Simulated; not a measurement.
# C2H2BrIO: one molecule under many settings, part 2 of 2

Gaussian basis; the settings change from run to run. Earlier steps stand in the parts before.

## (6) wB97/def2-TZVPP

Set apart from the defaults: high accuracy.

in.yaml reads:

```yaml
crystal:
  periodic: [false, false, false]
  atoms:
    - {symbol: Br, position_ang: [-1.373670, -1.809291, 0.144299]}
    - {symbol: C, position_ang: [0.090520, -0.566632, 0.132225]}
    - {symbol: I, position_ang: [1.576084, -1.015723, 1.583098]}
    - {symbol: C, position_ang: [-0.138603, 0.808393, -0.282840]}
    - {symbol: O, position_ang: [0.533253, -0.170006, -1.097384]}
    - {symbol: H, position_ang: [0.499082, 1.593808, 0.109755]}
    - {symbol: H, position_ang: [-1.125367, 1.091450, -0.634753]}
basis:
  gaussian: {orbitals: def2-TZVPP}
hamiltonian: {xc: {name: wB97}}
accuracy: high
output: {forces: true}
```

On the command line:

```
$ dft run in.yaml --threads 4 --pin off --events-out ev --progress --plain --max-ram 10444MiB
```

Output:

```text
Functional definition: wB97
  name "wB97"
  cite "Chai & Head-Gordon, J. Chem. Phys. 128, 084106 (2008) doi:10.1063/1.2834918"
  cite "Becke, J. Chem. Phys. 107, 8554 (1997) doi:10.1063/1.475007"
  parameter omega = 0.4/bohr
  parameter cx1 = 1.13116
  parameter cx2 = -2.74915
  parameter cx3 = 12.0900
  parameter cx4 = -5.71642
  parameter css1 = -2.55352
  parameter css2 = 11.8926
  parameter css3 = -26.9452
  parameter css4 = 17.0927
  parameter cos1 = 3.99051
  parameter cos2 = -17.0066
  parameter cos3 = 1.07292
  parameter cos4 = 8.88211
  # The coefficients of nought are those of the uniform gas.
  exchange = spin_sum(e_x_unif_sr(omega)*poly(b97_u_x, 1, cx1, cx2, cx3, cx4)) + exact_x_lr(omega)
  correlation = spin_sum(e_c_pw_same_spin*poly(b97_u_same, 1, css1, css2, css3, css4))
      + integral(e_c_pw_opposite_spin*poly(b97_u_opposite, 1, cos1, cos2, cos3, cos4))
3780 factors; integrals over basis functions are off by at most 7.0e-9 eV
698 factors; integrals over basis functions are off by at most 2.6e-9 eV
mean field evaluation 1: about -82303.0867 eV, gradient 3.7e1 eV
mean field evaluation 2: about -82302.7527 eV, gradient 4.3e1 eV
mean field evaluation 4: about -82305.6744 eV, gradient 1.8e0 eV
mean field evaluation 8: about -82305.6948 eV, gradient 1.4e-1 eV
mean field evaluation 16: about -82305.6949 eV, gradient 3.2e-4 eV
mean field -82305.69492961 eV, -3024.6784998594 hartree, gradient 8.6e-8 eV, S^2 0.000000; 0 other end points of the search recorded, 0 dependent functions left out
the calculation of the forces begins
reference -82305.69492877 eV, -3024.6784998285 hartree; 41, 41 occupied and 178, 178 virtual orbitals, 3780 factors
Total energy: -82305.69492877 eV, -3024.6784998285 hartree
Atom 0 at    -1.373670    -1.809291     0.144299 Å, force     0.136145     0.138926    -0.028716 eV/Å
Atom 1 at     0.090520    -0.566632     0.132225 Å, force    -0.061572    -0.274122     0.442823 eV/Å
Atom 2 at     1.576084    -1.015723     1.583098 Å, force    -0.136523     0.047637    -0.156929 eV/Å
Atom 3 at    -0.138603     0.808393    -0.282840 Å, force    -0.001401    -0.034039    -0.042140 eV/Å
Atom 4 at     0.533253    -0.170006    -1.097384 Å, force     0.061568     0.105864    -0.206776 eV/Å
Atom 5 at     0.499082     1.593808     0.109755 Å, force     0.007667     0.011412    -0.002639 eV/Å
Atom 6 at    -1.125367     1.091450    -0.634753 Å, force    -0.005885     0.004322    -0.005623 eV/Å
Dipole moment:    -0.093428     0.377783     0.124205 e Å
```

Run time: 30 s. Hardware: 4 threads of Intel Xeon Platinum 8259CL at 2.50GHz, shared host; peak memory 1.7 GiB.

Largest force 0.524 eV/Å, dipole 1.96 D.

## (7) r2SCAN0/def2-TZVPD

Set apart from the defaults: charge -1, multiplicity 2, a point charge of 1.00 e beside it.

in.yaml, as its differences from that of step 6:

```diff
@@ -11,5 +11,6 @@
 basis:
-  gaussian: {orbitals: def2-TZVPP}
-hamiltonian: {xc: {name: wB97}}
-accuracy: high
+  gaussian: {orbitals: def2-TZVPD, point_charges: [{charge: 1.00, position_ang: [6.121, -0.809, -0.186]}]}
+total_charge: -1
+magnetization: {spin_polarized: true, initial_magnetization: 1}
+hamiltonian: {xc: {name: r2SCAN0}}
 output: {forces: true}
```

The command is unchanged.

Output:

```text
Functional definition: r2SCAN0
  name "r2SCAN0"
  cite "Bursch, Neugebauer, Ehlert & Grimme, J. Chem. Phys. 156, 134105 (2022) doi:10.1063/5.0086040"
  cite "Furness, Kaplan, Ning, Perdew & Sun, J. Phys. Chem. Lett. 11, 8208 (2020) doi:10.1021/acs.jpclett.0c02405"
  cite "Furness, Kaplan, Ning, Perdew & Sun, J. Phys. Chem. Lett. 11, 9248 (2020) doi:10.1021/acs.jpclett.0c03077"
  parent r2scan
  parameter a = 0.25
  parameter k0 = 0.174
  parameter k1 = 0.065
  parameter a1 = 4.9479
  exchange = (1 - a)*r2scan_x(k0 = k0, k1 = k1, a1 = a1) + a*exact_x
  correlation = r2scan_c
1565 factors; their error is unknown
mean field evaluation 1: about -82301.2785 eV, gradient 2.3e1 eV
mean field evaluation 2: about -82294.2280 eV, gradient 4.6e1 eV
mean field evaluation 4: about -82303.6494 eV, gradient 2.5e0 eV
mean field evaluation 8: about -82303.6789 eV, gradient 1.6e-1 eV
mean field evaluation 16: about -82304.2167 eV, gradient 2.3e-3 eV
mean field evaluation 32: about -82303.4463 eV, gradient 7.3e0 eV
mean field -82304.21672511 eV, -3024.6241768460 hartree, gradient 2.7e-5 eV, S^2 0.750982; 3 other end points of the search recorded, 0 dependent functions left out
the calculation of the forces begins
reference -82304.21676320 eV, -3024.6241782458 hartree; 42, 41 occupied and 206, 207 virtual orbitals, 1565 factors
Total energy: -82304.21676320 eV, -3024.6241782458 hartree
Atom 0 at    -1.373670    -1.809291     0.144299 Å, force    -0.095498    -0.020550     0.026665 eV/Å
Atom 1 at     0.090520    -0.566632     0.132225 Å, force    -0.082981     0.203304     0.006388 eV/Å
Atom 2 at     1.576084    -1.015723     1.583098 Å, force     1.342752     0.091103    -0.686424 eV/Å
Atom 3 at    -0.138603     0.808393    -0.282840 Å, force    -0.076331    -0.008878     0.011056 eV/Å
Atom 4 at     0.533253    -0.170006    -1.097384 Å, force    -0.117397     0.023730     0.060036 eV/Å
Atom 5 at     0.499082     1.593808     0.109755 Å, force    -0.076951    -0.159445    -0.037222 eV/Å
Atom 6 at    -1.125367     1.091450    -0.634753 Å, force     0.153401    -0.051432     0.047701 eV/Å
Dipole moment:    -3.645421     0.247380    -0.344621 e Å
```

Run time: 26 s. Hardware: 4 threads of Intel Xeon Platinum 8259CL at 2.50GHz, shared host; peak memory 1.3 GiB.

Largest force 1.511 eV/Å, ⟨S²⟩ 0.751.

## (8) revPBE/def2-mTZVP

Options: charge -1, multiplicity 2, coordinates scaled by 1.25, D4 dispersion.

in.yaml reads:

```yaml
crystal:
  periodic: [false, false, false]
  atoms:
    - {symbol: Br, position_ang: [-1.717088, -2.261614, 0.180374]}
    - {symbol: C, position_ang: [0.113151, -0.708290, 0.165281]}
    - {symbol: I, position_ang: [1.970105, -1.269654, 1.978872]}
    - {symbol: C, position_ang: [-0.173254, 1.010491, -0.353550]}
    - {symbol: O, position_ang: [0.666567, -0.212508, -1.371730]}
    - {symbol: H, position_ang: [0.623852, 1.992260, 0.137194]}
    - {symbol: H, position_ang: [-1.406708, 1.364313, -0.793441]}
basis:
  gaussian: {orbitals: def2-mTZVP}
total_charge: -1
magnetization: {spin_polarized: true, initial_magnetization: 1}
hamiltonian: {xc: {name: revPBE}, dispersion: d4}
```

Same command.

Output:

```text
Functional definition: revPBE
  name "revPBE"
  cite "Zhang & Yang, Phys. Rev. Lett. 80, 890 (1998) doi:10.1103/PhysRevLett.80.890"
  cite "Perdew, Burke & Ernzerhof, Phys. Rev. Lett. 77, 3865 (1996) doi:10.1103/PhysRevLett.77.3865"
  parameter kappa = 1.245
  parameter beta = 0.06672455060314922
  exchange = pbe_x(kappa = kappa, mu = beta*pi^2/3)
  correlation = pbe_c(beta = beta)
1287 factors; their error is unknown
mean field evaluation 1: about -82288.6854 eV, gradient 1.6e1 eV
mean field evaluation 2: about -82281.5855 eV, gradient 3.9e1 eV
mean field evaluation 4: about -82289.5517 eV, gradient 5.3e0 eV
mean field evaluation 8: about -82289.6973 eV, gradient 1.7e-1 eV
mean field evaluation 16: about -82289.6578 eV, gradient 2.0e-3 eV
mean field evaluation 32: about -82287.8440 eV, gradient 2.9e0 eV
mean field -82289.65781058 eV, -3024.0891466055 hartree, gradient 5.7e-5 eV, S^2 0.753068; 4 other end points of the search recorded, 0 dependent functions left out
reference -82289.65786153 eV, -3024.0891484777 hartree; 42, 41 occupied and 98, 99 virtual orbitals, 1287 factors
Total energy: -82290.18342513 eV, -3024.1084625840 hartree
```

It took 3.4 s on 4 threads of Intel Xeon Platinum 8259CL at 2.50GHz, shared host; peak memory 0.27 GiB.

⟨S²⟩ 0.753.

## (9) revPBE0/def2-TZVPP

This run has charge -1, multiplicity 2, restricted open-shell orbitals, a grid of angular degree 47, D4 dispersion.

in.yaml reads:

```yaml
crystal:
  periodic: [false, false, false]
  atoms:
    - {symbol: Br, position_ang: [-1.373670, -1.809291, 0.144299]}
    - {symbol: C, position_ang: [0.090520, -0.566632, 0.132225]}
    - {symbol: I, position_ang: [1.576084, -1.015723, 1.583098]}
    - {symbol: C, position_ang: [-0.138603, 0.808393, -0.282840]}
    - {symbol: O, position_ang: [0.533253, -0.170006, -1.097384]}
    - {symbol: H, position_ang: [0.499082, 1.593808, 0.109755]}
    - {symbol: H, position_ang: [-1.125367, 1.091450, -0.634753]}
basis:
  gaussian: {orbitals: def2-TZVPP, final_grid: {core_spheres: 20, valence_spheres: 16, degree: 47}}
total_charge: -1
magnetization: {spin_polarized: false, initial_magnetization: 1}
hamiltonian: {xc: {name: revPBE0}, dispersion: d4}
```

Launched as before.

Output:

```text
Functional definition: revPBE0
  name "revPBE0"
  cite "Zhang & Yang, Phys. Rev. Lett. 80, 890 (1998) doi:10.1103/PhysRevLett.80.890"
  cite "Adamo & Barone, J. Chem. Phys. 110, 6158 (1999) doi:10.1063/1.478522"
  cite "Perdew, Burke & Ernzerhof, Phys. Rev. Lett. 77, 3865 (1996) doi:10.1103/PhysRevLett.77.3865"
  parameter a = 0.25
  parameter kappa = 1.245
  parameter beta = 0.06672455060314922
  exchange = (1 - a)*pbe_x(kappa = kappa, mu = beta*pi^2/3) + a*exact_x
  correlation = pbe_c(beta = beta)
1460 factors; their error is unknown
mean field evaluation 1: about -82293.8890 eV, gradient 2.5e1 eV
mean field evaluation 2: about -82293.1900 eV, gradient 3.1e1 eV
mean field evaluation 4: about -82295.1405 eV, gradient 2.6e0 eV
mean field evaluation 8: about -82295.1564 eV, gradient 5.3e-2 eV
mean field evaluation 16: about -82295.8633 eV, gradient 1.4e-3 eV
mean field -82295.86330903 eV, -3024.3171944673 hartree, gradient 2.4e-5 eV, S^2 0.750000; 0 other end points of the search recorded, 0 dependent functions left out
reference -82295.86334068 eV, -3024.3171956305 hartree; 42, 41 occupied and 177, 178 virtual orbitals, 1460 factors
Total energy: -82296.43784800 eV, -3024.3383083848 hartree
```

It took 8 s on 4 threads of Intel Xeon Platinum 8259CL at 2.50GHz, shared host; peak memory 1.1 GiB.

## (10) The runs in one table

```
             level  charge  multiplicity               geometry  functions  energy (eV)   time
    PBE0/def2-SVPD       1             2                relaxed        155   -82266.022   45 s
SVWN5/ANO-RCC-VTZP       0             3                 shaken        229  -268383.045   23 s
   BLYP/def2-TZVPP      -1             2                relaxed        219   -82299.645  3.9 s
 PBEsol/def2-mTZVP      -1             2                 shaken        140   -82211.349  2.9 s
   wB97/def2-TZVPP       0             1                relaxed        219   -82305.695   30 s
r2SCAN0/def2-TZVPD      -1             2  relaxed, point charge        248   -82304.217   26 s
 revPBE/def2-mTZVP      -1             2                 scaled        140   -82290.183  3.4 s
revPBE0/def2-TZVPP      -1             2                relaxed        219   -82296.438    8 s
```

## (11) Results

This closing draws on all 2 parts.

| quantity | value |
| --- | --- |
| runs | 8 |
| quickest | PBEsol/def2-mTZVP, 2.9 s |
| slowest | PBE0/def2-SVPD, 45 s |

**Reading.** The runs differ in state or geometry as well as level, so their energies can't be set against each other. PBE0/def2-SVPD took 16 times as long as PBEsol/def2-mTZVP. The jobs differ in tasks and options as well as level. At the PBE0-D4/def2-TZVP geometry and in the same state, runs without warnings or point charges leave forces up to 0.52 eV/Å (wB97/def2-TZVPP).
